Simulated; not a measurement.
# BGeH5O: one molecule under many settings, part 2 of 2

Gaussian basis; the settings change from run to run. The steps go on from the part before.

### 6 MP2/ANO-RCC-VTZP

This run has multiplicity 3, atoms shaken by 0.03 Å, correlated electrons set to all.

Input file in.yaml:

```yaml
crystal:
  periodic: [false, false, false]
  atoms:
    - {symbol: B, position_ang: [-1.115390, 0.680770, -0.793639]}
    - {symbol: Ge, position_ang: [0.598300, 0.017770, 0.219265]}
    - {symbol: O, position_ang: [0.267959, -1.625421, 0.736317]}
    - {symbol: H, position_ang: [-2.064249, -0.078577, -0.981683]}
    - {symbol: H, position_ang: [-1.198231, 1.783521, -1.241459]}
    - {symbol: H, position_ang: [0.834502, 0.911817, 1.470371]}
    - {symbol: H, position_ang: [1.843420, 0.128640, -0.737447]}
    - {symbol: H, position_ang: [1.049474, -1.971121, 1.232676]}
basis:
  gaussian: {orbitals: ANO-RCC-VTZP}
magnetization: {spin_polarized: true, initial_magnetization: 2}
hamiltonian: {xc: {name: HF}}
correlation: {method: mp2, electrons: all}
output: {forces: true}
```

Command:

```sh
$ dft run in.yaml --threads 2 --pin off --events-out ev --progress --plain --max-ram 4352MiB
```

Log, cut to the lines that bear on the results:

```text
Functional definition: HF
  name "HF"
  cite "Fock, Z. Phys. 61, 126 (1930) doi:10.1007/BF01340294"
  parent pbe
[...]
1047 factors; integrals over basis functions are off by at most 1.3e-3 eV
[...]
mean field -59852.16786822 eV, -2199.5265999006 hartree, gradient 3.2e-6 eV, S^2 2.014848; 2 other end points of the search recorded, 0 dependent functions left out
reference -59852.16786822 eV, -2199.5265999006 hartree; 26, 24 occupied and 147, 149 virtual orbitals, 1047 factors
second order -31.47883202 eV of doubles, -0.00000000 eV of singles
[...]
Total energy: -59883.64670024 eV, -2200.6834256401 hartree
Relativity: scalar
Atom 0 at    -1.115390     0.680770    -0.793639 Å, force    -2.518936     0.381366    -1.281884 eV/Å
Atom 1 at     0.598300     0.017770     0.219265 Å, force     1.260364     0.515674     0.323605 eV/Å
Atom 2 at     0.267959    -1.625421     0.736317 Å, force     0.972782    -0.379305     0.460336 eV/Å
Atom 3 at    -2.064249    -0.078577    -0.981683 Å, force     1.397222    -0.359591     0.781099 eV/Å
Atom 4 at    -1.198231     1.783521    -1.241459 Å, force     1.165661     0.055688     0.509975 eV/Å
Atom 5 at     0.834502     0.911817     1.470371 Å, force    -0.337314    -0.353165    -0.676559 eV/Å
Atom 6 at     1.843420     0.128640    -0.737447 Å, force    -0.967394    -0.161618     0.447651 eV/Å
Atom 7 at     1.049474    -1.971121     1.232676 Å, force    -0.972386     0.300951    -0.564224 eV/Å
Dipole moment:     0.712163    -0.053025     0.325513 e Å
```

It took 35 s on 2 threads of Arm Neoverse V1, shared host; peak memory 0.85 GiB.

Largest force 2.852 eV/Å, dipole 3.77 D, ⟨S²⟩ 2.015.

### 7 BHLYP/ANO-RCC-VTZP

This run has D3(BJ) with three-body dispersion, high accuracy, the search for lower states set to full.

Input file in.yaml:

```yaml
crystal:
  periodic: [false, false, false]
  atoms:
    - {symbol: B, position_ang: [-1.134121, 0.674947, -0.808128]}
    - {symbol: Ge, position_ang: [0.537483, 0.067198, 0.210213]}
    - {symbol: O, position_ang: [0.278784, -1.621944, 0.747033]}
    - {symbol: H, position_ang: [-2.065375, -0.053110, -0.965532]}
    - {symbol: H, position_ang: [-1.180121, 1.781537, -1.255947]}
    - {symbol: H, position_ang: [0.818140, 0.946309, 1.454034]}
    - {symbol: H, position_ang: [1.809630, 0.119031, -0.671781]}
    - {symbol: H, position_ang: [1.027781, -1.970968, 1.234208]}
basis:
  gaussian: {orbitals: ANO-RCC-VTZP}
hamiltonian: {xc: {name: BHLYP}, dispersion: d3bjatm}
accuracy: high
scf: {lower_state_search: full}
```

Launched as before.

Log:

```text
Functional definition: BHLYP
  name "BHLYP"
  cite "Becke, J. Chem. Phys. 98, 1372 (1993) doi:10.1063/1.464304"
  cite "Becke, Phys. Rev. A 38, 3098 (1988) doi:10.1103/PhysRevA.38.3098"
  cite "Lee, Yang & Parr, Phys. Rev. B 37, 785 (1988) doi:10.1103/PhysRevB.37.785"
  parameter a = 0.5
  exchange = (1 - a)*b88_x + a*exact_x
  correlation = lyp_c
3305 factors; integrals over basis functions are off by at most 4.0e-9 eV
mean field evaluation 1: about -59912.2703 eV, gradient 5.0e1 eV
mean field evaluation 2: about -59912.4303 eV, gradient 5.0e1 eV
mean field evaluation 4: about -59916.5203 eV, gradient 3.9e0 eV
mean field evaluation 8: about -59916.5648 eV, gradient 1.5e-1 eV
mean field evaluation 16: about -59916.5649 eV, gradient 4.1e-5 eV
mean field -59916.56488990 eV, -2201.8931467975 hartree, gradient 3.0e-8 eV, S^2 0.000000; 0 other end points of the search recorded, 0 dependent functions left out
reference -59916.56492363 eV, -2201.8931480369 hartree; 25, 25 occupied and 148, 148 virtual orbitals, 3305 factors
Total energy: -59916.74170516 eV, -2201.8996446383 hartree
Relativity: scalar
```

It took 98 s on 2 threads of Arm Neoverse V1, shared host; peak memory 0.95 GiB.

### 8 PBE0-DH/cc-pVDZ

Set apart from the defaults: the search for lower states set to full.

Edit in.yaml of step 7 so:

```diff
@@ -12,5 +12,4 @@
 basis:
-  gaussian: {orbitals: ANO-RCC-VTZP}
-hamiltonian: {xc: {name: BHLYP}, dispersion: d3bjatm}
-accuracy: high
+  gaussian: {orbitals: cc-pVDZ}
+hamiltonian: {xc: {name: PBE0-DH}}
 scf: {lower_state_search: full}
```

Same command.

Log, cut to the lines that bear on the results:

```text
Functional definition: PBE0-DH
  name "PBE0-DH"
  cite "Brémond & Adamo, J. Chem. Phys. 135, 024106 (2011) doi:10.1063/1.3604569"
  cite "Perdew, Burke & Ernzerhof, Phys. Rev. Lett. 77, 3865 (1996) doi:10.1103/PhysRevLett.77.3865"
[...]
801 factors; integrals over basis functions are off by at most 9.9e-4 eV
[...]
mean field -59305.87994059 eV, -2179.4508888475 hartree, gradient 5.4e-6 eV, S^2 0.000000; 0 other end points of the search recorded, 0 dependent functions left out
11 core orbitals not correlated: weight in the atoms' cores, before any rotation towards them, 1.000 or more for the frozen orbitals, at most 0.000 for the correlated occupied ones
reference -59305.87995833 eV, -2179.4508894995 hartree; 14, 14 occupied and 55, 55 virtual orbitals, 801 factors
second order -13.24671414 eV of doubles, -0.00000000 eV of singles
Total energy: -59307.53579760 eV, -2179.5117404701 hartree
```

Wall time 2.1 s (2 threads of Arm Neoverse V1, shared host).

### 9 PBE0-DH/STO-3G

Edit in.yaml of step 8 so:

```diff
@@ -12,4 +12,3 @@
 basis:
-  gaussian: {orbitals: cc-pVDZ}
+  gaussian: {orbitals: STO-3G}
 hamiltonian: {xc: {name: PBE0-DH}}
-scf: {lower_state_search: full}
```

The command is unchanged.

Log, cut to the lines that bear on the results:

```text
Functional definition: PBE0-DH
  name "PBE0-DH"
  cite "Brémond & Adamo, J. Chem. Phys. 135, 024106 (2011) doi:10.1063/1.3604569"
  cite "Perdew, Burke & Ernzerhof, Phys. Rev. Lett. 77, 3865 (1996) doi:10.1103/PhysRevLett.77.3865"
[...]
384 factors; integrals over basis functions are off by at most 5.7e-5 eV
[...]
mean field -58622.47574495 eV, -2154.3362478856 hartree, gradient 1.8e-6 eV, S^2 0.000000; 0 other end points of the search recorded, 0 dependent functions left out
11 core orbitals not correlated: weight in the atoms' cores, before any rotation towards them, 1.000 or more for the frozen orbitals, at most 0.000 for the correlated occupied ones
reference -58622.47575488 eV, -2154.3362482507 hartree; 14, 14 occupied and 8, 8 virtual orbitals, 384 factors
second order -3.93096191 eV of doubles, -0.00000000 eV of singles
Total energy: -58622.96712512 eV, -2154.3543057739 hartree
```

Wall time 0.7 s (2 threads of Arm Neoverse V1, shared host).

### 10 B97M-V/def2-mTZVP

This run has multiplicity 3, restricted open-shell orbitals, density fitting with def2-universal-jkfit, relativity set to scalar.

Edit in.yaml of step 9 so:

```diff
@@ -12,3 +12,4 @@
 basis:
-  gaussian: {orbitals: STO-3G}
-hamiltonian: {xc: {name: PBE0-DH}}
+  gaussian: {orbitals: def2-mTZVP, fitting: {mean_field: def2-universal-jkfit}}
+magnetization: {spin_polarized: false, initial_magnetization: 2}
+hamiltonian: {xc: {name: B97M-V}, pseudopotentials: {relativity: scalar}}
```

Same command.

Log, cut to the lines that bear on the results:

```text
Functional definition: B97M-V
  name "B97M-V"
  cite "Mardirossian & Head-Gordon, J. Chem. Phys. 142, 074111 (2015) doi:10.1063/1.4907719"
  cite "Becke, J. Chem. Phys. 107, 8554 (1997) doi:10.1063/1.475007"
  cite "Vydrov & Van Voorhis, J. Chem. Phys. 133, 244103 (2010) doi:10.1063/1.3521275"
  # Of w^i u^j: cxij and so on, Table III.
[...]
  gx(w, u) = cx00 + cx01*u + cx02*u^2 + (cx10 + cx11*u)*w
  gss(w, u) = css00 + css02*u^2 + css10*w + (css32*w^3 + css42*w^4)*u^2
  gos(w, u) = cos00 + cos01*u + cos03*u^3 + cos10*w + cos32*w^3*u^2
[...]
      + integral(e_c_pw_mod_opposite_spin*gos(b97_w_opposite, b97_u_opposite)) + vv10(b, c)
508 factors; integrals over basis functions are off by at most 8.8e-1 eV
[...]
mean field -59777.22514423 eV, -2196.7725055919 hartree, gradient 1.1e-5 eV, S^2 2.000000; 6 other end points of the search recorded, 0 dependent functions left out
reference -59777.22520975 eV, -2196.7725079997 hartree; 26, 24 occupied and 68, 70 virtual orbitals, 508 factors
Total energy: -59777.22520975 eV, -2196.7725079997 hartree
Relativity: scalar
```

Run time: 17 s. Hardware: 2 threads of Arm Neoverse V1, shared host.

### 11 All runs side by side

| level | charge | multiplicity | geometry | functions | energy (eV) | time |
| --- | --- | --- | --- | --- | --- | --- |
| r2SCAN/def2-mTZVP | 1 | 2 | shaken | 94 | -59308.187 | 12 s |
| HSE06/cc-pVTZ-DK | 1 | 2 | shaken | 173 | -59897.336 | 39 s |
| HSE06/cc-pVTZ | 0 | 1 | relaxed, point charge | 173 | -59313.829 | 4.3 s |
| B3LYP/pcseg-2 | 0 | 1 | relaxed | 173 | -59326.382 | 2.9 s |
| MP2/ANO-RCC-VTZP | 0 | 3 | shaken | 173 | -59883.647 | 35 s |
| BHLYP/ANO-RCC-VTZP | 0 | 1 | relaxed | 173 | -59916.742 | 98 s |
| PBE0-DH/cc-pVDZ | 0 | 1 | relaxed | 80 | -59307.536 | 2.1 s |
| PBE0-DH/STO-3G | 0 | 1 | relaxed | 33 | -58622.967 | 0.7 s |
| B97M-V/def2-mTZVP | 0 | 3 | relaxed | 94 | -59777.225 | 17 s |

### 12 What came out

What follows sums up all 2 parts.

```
                                         quantity                     value
                                             runs                         9
                                         quickest     PBE0-DH/STO-3G, 0.7 s
                                          slowest  BHLYP/ANO-RCC-VTZP, 98 s
spread of total energies, same state and geometry                 1293.8 eV
```

What this shows: Run time spans a factor of 139, from PBE0-DH/STO-3G to BHLYP/ANO-RCC-VTZP. The jobs differ in tasks and options as well as level. Total energies at one charge and spin differ by 1294 eV between levels, so only differences within one level mean anything. Some of these runs are scalar-relativistic and others not, which shifts the totals of all-electron atoms past neon by eV; core potentials, where a basis has them, take the core out of the total altogether. At the PBE0-D4/def2-TZVP geometry and in the same state, runs without warnings or point charges leave forces up to 0.34 eV/Å (B3LYP/pcseg-2).
